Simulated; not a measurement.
# BeHBr (singlet): one geometry, many settings at a displaced geometry (v2)

What do other methods and options give for BeHBr (singlet) at this geometry, and how long do they take?

The runs use an electronic-structure code, Gaussian basis; the settings change from run to run.

32 further runs of the same task are left out: 12 for a known fault of the program, 1 for a mislabelled method, 9 that didn't finish, 10 set aside as unsound or not needed.

### Step 1. The geometry

The geometry is a PBE0/def2-TZVP stationary point (not a proven minimum) with its atoms shifted at random (size 0.100 Å). No spin-orbit coupling is included. The filled d shell of Br may be among the frozen orbitals whatever the setting's name suggests; the logs give the count.

3 atoms, charge 0, spin multiplicity 1.

Atoms are counted from 1 here; the program's logs count them from 0.

Bond lengths: Br1–Be2 1.953 Å, Be2–H3 1.342 Å. Angles: Br1–Be2–H3 171.7°.

### Step 2. CCSD/aug-cc-pVDZ

in.yaml reads:

```yaml
crystal:
  periodic: [false, false, false]
  atoms:
    - {symbol: Br, position_ang: [0.084376, 0.005225, 1.743398]}
    - {symbol: Be, position_ang: [-0.080498, 0.013599, -0.202209]}
    - {symbol: H, position_ang: [-0.003878, -0.018825, -1.541189]}
basis:
  gaussian: {orbitals: aug-cc-pVDZ}
magnetization: {spin_polarized: false}
hamiltonian: {xc: {name: r2SCAN}}
correlation: {method: ccsd, electrons: outside_noble_gas}
scf: {omitted_lower_state_checks: [cluster_reference]}
output: {forces: true}
```

The run is started by

```bash
$ dft run in.yaml --threads 1 --pin off --events-out ev --progress --plain --max-ram 2393MiB
```

Log, cut to the lines that bear on the results:

```text
Functional definition: r2SCAN
  name "r2SCAN"
  cite "Furness, Kaplan, Ning, Perdew & Sun, J. Phys. Chem. Lett. 11, 8208 (2020) doi:10.1021/acs.jpclett.0c02405"
  cite "Furness, Kaplan, Ning, Perdew & Sun, J. Phys. Chem. Lett. 11, 9248 (2020) doi:10.1021/acs.jpclett.0c03077"
  parent r2scan
[...]
686 factors; integrals over basis functions are off by at most 9.4e-4 eV
[...]
mean field -70463.88461441 eV, -2589.4999974431 hartree, gradient 7.3e-7 eV, S^2 0.000000; 0 other end points of the search recorded, 0 dependent functions left out
15 core orbitals not correlated: weight in the atoms' cores, before any rotation towards them, 1.000 or more for the frozen orbitals, at most 0.000 for the correlated occupied ones
reference -70413.87455483 eV, -2587.6621616516 hartree; 5, 5 occupied and 48, 48 virtual orbitals, 686 factors
second order -4.52115075 eV of doubles, -0.08279510 eV of singles
cycle   1  -4.95467533 eV  change   -3.5e-1 eV  update   5.1e-2
[...]
cycle   8  -5.09685691 eV  change   -2.6e-6 eV  update   8.7e-6
[...]
Total energy: -70418.97141174 eV, -2587.8494676883 hartree
Atom 0 at     0.084376     0.005225     1.743398 Å, force    -0.069047     0.018349     0.352020 eV/Å
Atom 1 at    -0.080498     0.013599    -0.202209 Å, force     0.220950    -0.050695    -0.495908 eV/Å
Atom 2 at    -0.003878    -0.018825    -1.541189 Å, force    -0.151903     0.032346     0.143888 eV/Å
Dipole moment:    -0.070227     0.013128    -0.077073 e Å
Checks for a lower state left out: cluster_reference
```

Run time: 8 s. Hardware: 1 thread of Arm Neoverse V2, shared host.

From the report: correlation -5.0969 eV; T1 0.011; largest double amplitude 0.03. The orbitals are Kohn-Sham ones, so correlation energy and T1 don't compare with those on Hartree-Fock orbitals.

### Step 3. CCSDT(Q)/6-31G

in.yaml reads:

```yaml
crystal:
  periodic: [false, false, false]
  atoms:
    - {symbol: Br, position_ang: [0.084376, 0.005225, 1.743398]}
    - {symbol: Be, position_ang: [-0.080498, 0.013599, -0.202209]}
    - {symbol: H, position_ang: [-0.003878, -0.018825, -1.541189]}
basis:
  gaussian: {orbitals: 6-31G}
magnetization: {spin_polarized: false}
hamiltonian: {xc: {name: B3LYP}}
correlation: {method: ccsdt_q, electrons: valence}
```

Same command.

Log, cut to the lines that bear on the results:

```text
Functional definition: B3LYP
  name "B3LYP"
  cite "Stephens, Devlin, Chabalowski & Frisch, J. Phys. Chem. 98, 11623 (1994) doi:10.1021/j100096a001"
  cite "Becke, Phys. Rev. A 38, 3098 (1988) doi:10.1103/PhysRevA.38.3098"
  cite "Lee, Yang & Parr, Phys. Rev. B 37, 785 (1988) doi:10.1103/PhysRevB.37.785"
  cite "Vosko, Wilk & Nusair, Can. J. Phys. 58, 1200 (1980) doi:10.1139/p80-159"
[...]
658 factors; integrals over basis functions are off by at most 2.0e-7 eV
[...]
mean field -70456.09484748 eV, -2589.2137287886 hartree, gradient 3.8e-6 eV, S^2 0.000000; 0 other end points of the search recorded, 0 dependent functions left out
9 core orbitals not correlated: weight in the atoms' cores, before any rotation towards them, 1.000 or more for the frozen orbitals, at most 0.000 for the correlated occupied ones
reference -70404.37331195 eV, -2587.3129974158 hartree; 11, 11 occupied and 20, 20 virtual orbitals, 658 factors
second order -5.54220472 eV of doubles, -0.14190414 eV of singles
cycle   1  -5.52539107 eV  change    1.5e-1 eV  update   6.2e-2
[...]
cycle  11  -5.76063625 eV  change    2.5e-6 eV  update   1.5e-6
perturbative correction 0.00057191 eV, 0.0000210172 hartree
Total energy: -70410.13337629 eV, -2587.5246758761 hartree
```

It took 10 s on 1 thread of Arm Neoverse V2, shared host; peak memory 0.28 GiB.

From the report: correlation -5.7601 eV; T1 0.007; largest double amplitude 0.04. The orbitals are Kohn-Sham ones, so correlation energy and T1 don't compare with those on Hartree-Fock orbitals.

### Step 4. MRCISD+Q(relaxed)(6,4)/cc-pVDZ

in.yaml reads:

```yaml
crystal:
  periodic: [false, false, false]
  atoms:
    - {symbol: Br, position_ang: [0.084376, 0.005225, 1.743398]}
    - {symbol: Be, position_ang: [-0.080498, 0.013599, -0.202209]}
    - {symbol: H, position_ang: [-0.003878, -0.018825, -1.541189]}
basis:
  gaussian: {orbitals: cc-pVDZ}
correlation: {method: fic_mrcisd_q_relaxed, electrons: outside_noble_gas, active_space: {window: {electrons: 6, orbitals: 4}}}
```

Same command.

Log, cut to the lines that bear on the results:

```text
Functional definition: HF
  name "HF"
  cite "Fock, Z. Phys. 61, 126 (1930) doi:10.1007/BF01340294"
  parent pbe
[...]
487 factors; integrals over basis functions are off by at most 1.4e-3 eV
[...]
mean field -70414.03849577 eV, -2587.6681863699 hartree, gradient 5.2e-6 eV, S^2 0.000000; 0 other end points of the search recorded, 0 dependent functions left out
reference -70414.03849577 eV, -2587.6681863699 hartree; 20, 20 occupied and 26, 26 virtual orbitals, 487 factors
state -70414.39916863 eV, -2587.6814408532 hartree
contracted CI cycle   1: correlation 0.00000000 eV, 0.0000000000 hartree, residual 1.61e1 eV
contracted CI cycle   2: correlation -4.04445787 eV, -0.1486310853 hartree, residual 2.52e0 eV
contracted CI cycle   3: correlation -4.17473642 eV, -0.1534187338 hartree, residual 7.28e-1 eV
contracted CI cycle   4: correlation -4.18493402 eV, -0.1537934885 hartree, residual 2.33e-1 eV
contracted CI cycle   5: correlation -4.18593522 eV, -0.1538302819 hartree, residual 8.90e-2 eV
contracted CI cycle   6: correlation -4.18607337 eV, -0.1538353591 hartree, residual 3.46e-2 eV
contracted CI cycle   7: correlation -4.18609674 eV, -0.1538362177 hartree, residual 1.41e-2 eV
contracted CI cycle   8: correlation -4.18610032 eV, -0.1538363493 hartree, residual 5.61e-3 eV
contracted CI cycle   9: correlation -4.18610087 eV, -0.1538363696 hartree, residual 1.96e-3 eV
contracted CI cycle  10: correlation -4.18610095 eV, -0.1538363723 hartree, residual 5.96e-4 eV
state -70414.39916863 eV, -2587.6814408532 hartree; corrected -70418.90399561 eV, -2587.8469901910 hartree
WARN: 2 active orbitals are nearly empty or full. The corrections depend on them more than the energy does, and are more stable in an active space without them
Total energy: -70418.90399561 eV, -2587.8469901910 hartree
```

Wall time 2.2 s (1 thread of Arm Neoverse V2, shared host).

From the report: 10 determinants; active occupations 2.00, 2.00, 1.98, 0.02. 

### Step 5. MRCISD+Q(relaxed)(6,6)/STO-3G

in.yaml reads:

```yaml
crystal:
  periodic: [false, false, false]
  atoms:
    - {symbol: Br, position_ang: [0.084376, 0.005225, 1.743398]}
    - {symbol: Be, position_ang: [-0.080498, 0.013599, -0.202209]}
    - {symbol: H, position_ang: [-0.003878, -0.018825, -1.541189]}
basis:
  gaussian: {orbitals: STO-3G}
correlation: {method: fic_mrcisd_q_relaxed, electrons: outside_noble_gas, active_space: {window: {electrons: 6, orbitals: 6}}}
```

Same command.

Log, cut to the lines that bear on the results:

```text
Functional definition: HF
  name "HF"
  cite "Fock, Z. Phys. 61, 126 (1930) doi:10.1007/BF01340294"
  parent pbe
[...]
243 factors; integrals over basis functions are off by at most 1.7e-3 eV
[...]
a density is far from that of the atoms, so the factors are made again for it
254 factors; integrals over basis functions are off by at most 2.9e-5 eV
[...]
mean field -69654.60860125 eV, -2559.7596525063 hartree, gradient 2.0e-6 eV, S^2 0.000000; 1 other end points of the search recorded, 0 dependent functions left out
reference -69654.60860125 eV, -2559.7596525063 hartree; 20, 20 occupied and 4, 4 virtual orbitals, 254 factors
state -69655.44463396 eV, -2559.7903761418 hartree
contracted CI cycle   1: correlation 0.00000000 eV, 0.0000000000 hartree, residual 2.97e0 eV
contracted CI cycle   2: correlation -0.27622188 eV, -0.0101509668 hartree, residual 1.03e0 eV
[...]
contracted CI cycle   5: correlation -0.53729014 eV, -0.0197450485 hartree, residual 6.37e-2 eV
contracted CI cycle   6: correlation -0.53736651 eV, -0.0197478549 hartree, residual 2.18e-2 eV
contracted CI cycle   7: correlation -0.53737537 eV, -0.0197481804 hartree, residual 9.27e-3 eV
contracted CI cycle   8: correlation -0.53737696 eV, -0.0197482389 hartree, residual 2.78e-3 eV
contracted CI cycle   9: correlation -0.53737717 eV, -0.0197482466 hartree, residual 1.12e-3 eV
state -69655.24642961 eV, -2559.7830922662 hartree; corrected -69655.79263301 eV, -2559.8031648710 hartree
state -69655.24642961 eV, -2559.7830922662 hartree; corrected -69655.79263301 eV, -2559.8031648710 hartree
the orbitals are reached from a further start. From the first start the search ends at -69655.44462264 eV, -2559.7903757259 hartree
WARN: the results are in doubt because another end's mean lies 0.198 eV lower, and its corrected mean 0.009 eV higher
Total energy: -69655.79263301 eV, -2559.8031648710 hartree
In doubt: another end's mean lies 0.198 eV lower, and its corrected mean 0.009 eV higher
```

Run time: 1.2 s. Hardware: 1 thread of Arm Neoverse V2, shared host.

From the report: 208 determinants; active occupations 1.99, 1.99, 1.98, 0.02, 0.01, 0.01. Mind the lines of doubt at the end of the log.

### Step 6. CASSCF(4,2)/cc-pVDZ

in.yaml reads:

```yaml
crystal:
  periodic: [false, false, false]
  atoms:
    - {symbol: Br, position_ang: [0.084376, 0.005225, 1.743398]}
    - {symbol: Be, position_ang: [-0.080498, 0.013599, -0.202209]}
    - {symbol: H, position_ang: [-0.003878, -0.018825, -1.541189]}
basis:
  gaussian: {orbitals: cc-pVDZ}
correlation: {active_space: {window: {electrons: 4, orbitals: 2}}}
scf: {lower_state_search: light}
output: {forces: true}
```

The command is unchanged.

Log, cut to the lines that bear on the results:

```text
Functional definition: HF
  name "HF"
  cite "Fock, Z. Phys. 61, 126 (1930) doi:10.1007/BF01340294"
  parent pbe
[...]
487 factors; integrals over basis functions are off by at most 1.4e-3 eV
[...]
mean field -70414.03849577 eV, -2587.6681863699 hartree, gradient 5.2e-6 eV, S^2 0.000000; 0 other end points of the search recorded, 0 dependent functions left out
reference -70414.03849577 eV, -2587.6681863699 hartree; 20, 20 occupied and 26, 26 virtual orbitals, 487 factors
state -70414.03849577 eV, -2587.6681863699 hartree
[...]
Total energy: -70414.03849577 eV, -2587.6681863699 hartree
Atom 0 at     0.084376     0.005225     1.743398 Å, force    -0.078150     0.020034     0.340709 eV/Å
Atom 1 at    -0.080498     0.013599    -0.202209 Å, force     0.243456    -0.055420    -0.511898 eV/Å
Atom 2 at    -0.003878    -0.018825    -1.541189 Å, force    -0.165305     0.035386     0.171189 eV/Å
Dipole moment:    -0.078694     0.014406    -0.110275 e Å
```

Run time: 2.8 s. Hardware: 1 thread of Arm Neoverse V2, shared host.

From the report: 1 determinant; active occupations 2.00, 2.00. With so small a space the active step adds no correlation: the energy is the mean field's.

### Step 7. CASCI(8,6)/cc-pVDZ

in.yaml, as its differences from that of step 6:

```diff
@@ -8,4 +8,2 @@
   gaussian: {orbitals: cc-pVDZ}
-correlation: {active_space: {window: {electrons: 4, orbitals: 2}}}
-scf: {lower_state_search: light}
-output: {forces: true}
+correlation: {active_space: {window: {electrons: 8, orbitals: 6}, fixed_orbitals: true, states: [{multiplicity: 1, weights: [0.5, 0.5, 0.5]}]}}
```

The command is unchanged.

Log:

```text
Functional definition: HF
  name "HF"
  cite "Fock, Z. Phys. 61, 126 (1930) doi:10.1007/BF01340294"
  parent pbe
  exchange = exact_x
  correlation = 0
837 factors; integrals over basis functions are off by at most 2.2e-7 eV
mean field evaluation 1: about -70413.2353 eV, gradient 1.1e1 eV
mean field evaluation 2: about -70413.2881 eV, gradient 1.2e1 eV
mean field evaluation 4: about -70414.0299 eV, gradient 1.2e0 eV
mean field evaluation 8: about -70414.0385 eV, gradient 6.2e-4 eV
mean field -70414.03854070 eV, -2587.6681880210 hartree, gradient 4.9e-6 eV, S^2 0.000000; 0 other end points of the search recorded, 0 dependent functions left out
reference -70414.03854070 eV, -2587.6681880210 hartree; 20, 20 occupied and 26, 26 virtual orbitals, 837 factors
state -70414.12964692 eV, -2587.6715361129 hartree
state -70406.07417027 eV, -2587.3755028062 hartree
state -70406.05449927 eV, -2587.3747799104 hartree
Total energy: -70408.75277215 eV, -2587.4739396098 hartree
```

Wall time 0.6 s (1 thread of Arm Neoverse V2, shared host).

From the report: 113 determinants; active occupations (of the averaged states) 2.00, 2.00, 1.78, 1.55, 0.50, 0.18.

### Step 8. CASCI(2,4)/cc-pVDZ

in.yaml, as its differences from that of step 7:

```diff
@@ -8,2 +8,4 @@
   gaussian: {orbitals: cc-pVDZ}
-correlation: {active_space: {window: {electrons: 8, orbitals: 6}, fixed_orbitals: true, states: [{multiplicity: 1, weights: [0.5, 0.5, 0.5]}]}}
+correlation: {active_space: {window: {electrons: 2, orbitals: 4}, fixed_orbitals: true}}
+accuracy: high
+scf: {lower_state_search: full}
```

Launched as before.

Log:

```text
Functional definition: HF
  name "HF"
  cite "Fock, Z. Phys. 61, 126 (1930) doi:10.1007/BF01340294"
  parent pbe
  exchange = exact_x
  correlation = 0
857 factors; integrals over basis functions are off by at most 4.7e-9 eV
mean field evaluation 1: about -70413.2308 eV, gradient 1.1e1 eV
mean field evaluation 2: about -70413.2879 eV, gradient 1.2e1 eV
mean field evaluation 4: about -70414.0297 eV, gradient 1.2e0 eV
mean field evaluation 8: about -70414.0385 eV, gradient 6.9e-4 eV
mean field -70414.03854075 eV, -2587.6681880231 hartree, gradient 4.4e-8 eV, S^2 0.000000; 0 other end points of the search recorded, 0 dependent functions left out
reference -70414.03854075 eV, -2587.6681880231 hartree; 20, 20 occupied and 26, 26 virtual orbitals, 857 factors
state -70414.05219945 eV, -2587.6686899708 hartree
Total energy: -70414.05219945 eV, -2587.6686899708 hartree
```

Wall time 0.78 s (1 thread of Arm Neoverse V2, shared host).

From the report: 10 determinants; active occupations 2.00, 0.00, 0.00, 0.00.

### Step 9. CCSDT on UHF/STO-3G

in.yaml reads:

```yaml
crystal:
  periodic: [false, false, false]
  atoms:
    - {symbol: Br, position_ang: [0.084376, 0.005225, 1.743398]}
    - {symbol: Be, position_ang: [-0.080498, 0.013599, -0.202209]}
    - {symbol: H, position_ang: [-0.003878, -0.018825, -1.541189]}
basis:
  gaussian: {orbitals: STO-3G}
magnetization: {spin_polarized: true, initial_magnetization: 0}
correlation: {method: ccsdt, electrons: valence}
scf: {lower_state_search: off}
output: {forces: true}
```

Launched as before.

Log, cut to the lines that bear on the results:

```text
Functional definition: HF
  name "HF"
  cite "Fock, Z. Phys. 61, 126 (1930) doi:10.1007/BF01340294"
  parent pbe
[...]
301 factors; integrals over basis functions are off by at most 8.6e-8 eV
[...]
mean field -69654.60864167 eV, -2559.7596539919 hartree, gradient 5.7e-6 eV, S^2 0.000000; 0 other end points of the search recorded, 0 dependent functions left out
9 core orbitals not correlated: weight in the atoms' cores, before any rotation towards them, 1.000 or more for the frozen orbitals, at most 0.000 for the correlated occupied ones
reference -69654.60864167 eV, -2559.7596539919 hartree; 11, 11 occupied and 4, 4 virtual orbitals, 301 factors
second order -0.86217778 eV of doubles, -0.00000000 eV of singles
cycle   1  -1.00131799 eV  change   -1.4e-1 eV  update   6.8e-2
[...]
cycle  11  -1.19342372 eV  change    2.0e-6 eV  update   1.1e-6
[...]
Total energy: -69655.80206540 eV, -2559.8035115049 hartree
Atom 0 at     0.084376     0.005225     1.743398 Å, force    -0.238420     0.028412    -1.531855 eV/Å
Atom 1 at    -0.080498     0.013599    -0.202209 Å, force     0.429348    -0.074129     0.953153 eV/Å
Atom 2 at    -0.003878    -0.018825    -1.541189 Å, force    -0.190928     0.045717     0.578702 eV/Å
Dipole moment:    -0.043422     0.010586     0.146448 e Å
Checks for a lower state left out: starts, cluster_reference, orbital_swaps, neighbouring_geometries, increment
```

Run time: 1.6 s. Hardware: 1 thread of Arm Neoverse V2, shared host.

From the report: ⟨S²⟩ of the determinant 0.000 (pure singlet: 0.00); correlation -1.1934 eV; T1 0.012; largest double amplitude 0.05.

### Step 10. CASSCF(6,4)/cc-pVDZ

in.yaml reads:

```yaml
crystal:
  periodic: [false, false, false]
  atoms:
    - {symbol: Br, position_ang: [0.084376, 0.005225, 1.743398]}
    - {symbol: Be, position_ang: [-0.080498, 0.013599, -0.202209]}
    - {symbol: H, position_ang: [-0.003878, -0.018825, -1.541189]}
basis:
  gaussian: {orbitals: cc-pVDZ}
correlation: {active_space: {window: {electrons: 6, orbitals: 4}, states: [{multiplicity: 1, weights: [1, 1]}, {multiplicity: 3, weights: [1]}], root: 0}}
output: {forces: true}
```

Launched as before.

Log, cut to the lines that bear on the results:

```text
Functional definition: HF
  name "HF"
  cite "Fock, Z. Phys. 61, 126 (1930) doi:10.1007/BF01340294"
  parent pbe
[...]
837 factors; integrals over basis functions are off by at most 2.2e-7 eV
[...]
mean field -70414.03854070 eV, -2587.6681880210 hartree, gradient 4.9e-6 eV, S^2 0.000000; 0 other end points of the search recorded, 0 dependent functions left out
reference -70414.03854070 eV, -2587.6681880210 hartree; 20, 20 occupied and 26, 26 virtual orbitals, 837 factors
state -70413.71918702 eV, -2587.6564519897 hartree
state -70406.99339884 eV, -2587.4092838333 hartree
state -70407.40119887 eV, -2587.4242702077 hartree
[...]
Total energy: -70413.71918702 eV, -2587.6564519897 hartree
Atom 0 at     0.084376     0.005225     1.743398 Å, force    -0.117619     0.023002    -0.049233 eV/Å
Atom 1 at    -0.080498     0.013599    -0.202209 Å, force     0.292090    -0.060192    -0.118986 eV/Å
Atom 2 at    -0.003878    -0.018825    -1.541189 Å, force    -0.174470     0.037189     0.168220 eV/Å
Dipole moment:    -0.058097     0.010262    -0.110779 e Å
```

It took 2.5 s on 1 thread of Arm Neoverse V2, shared host.

From the report: 16 determinants; active occupations (of the averaged states) 2.00, 1.67, 1.66, 0.68.

### Step 11. The runs in one table

Where basis and cores are those of an earlier RCCSDT(Q)/cc-pVDZ run (-70418.9213 eV), and the state is the same kind, the miss against it is given. † marks a result that the program doubts.

| level | correlated | functions | energy (eV) | from RCCSDT(Q) (meV) | time |
| --- | --- | --- | --- | --- | --- |
| CCSD/aug-cc-pVDZ (on r2SCAN orbitals) | outside noble gas | 68 | -70418.9714 |  | 8 s |
| CCSDT(Q)/6-31G (on B3LYP orbitals) | valence | 40 | -70410.1334 |  | 10 s |
| MRCISD+Q(relaxed)(6,4)/cc-pVDZ † | outside noble gas | 46 | -70418.9040 | 17.3 | 2.2 s |
| MRCISD+Q(relaxed)(6,6)/STO-3G † | outside noble gas | 24 | -69655.7926 |  | 1.2 s |
| CASSCF(4,2)/cc-pVDZ |  | 46 | -70414.0385 | 4882.8 | 2.8 s |
| CASCI(8,6)/cc-pVDZ (mean of several states) |  | 46 | -70408.7528 |  | 0.6 s |
| CASCI(2,4)/cc-pVDZ |  | 46 | -70414.0522 | 4869.1 | 0.78 s |
| CCSDT on UHF/STO-3G | valence | 24 | -69655.8021 |  | 1.6 s |
| CASSCF(6,4)/cc-pVDZ (lowest root of an average) |  | 46 | -70413.7192 |  | 2.5 s |

### Step 12. Outcome

| quantity | value |
| --- | --- |
| runs | 9 |
| quickest | CASCI(8,6)/cc-pVDZ (mean of several states), 0.6 s |
| slowest | CCSDT(Q)/6-31G (on B3LYP orbitals), 10 s |

In words: Total energies in different bases, with other cores or another treatment of relativity can't be set against each other. CCSDT(Q)/6-31G (on B3LYP orbitals) took 17 times as long as CASCI(8,6)/cc-pVDZ (mean of several states); the jobs differ in more than the method. Hartree-Fock, CASSCF and CASCI lack dynamic correlation by design.
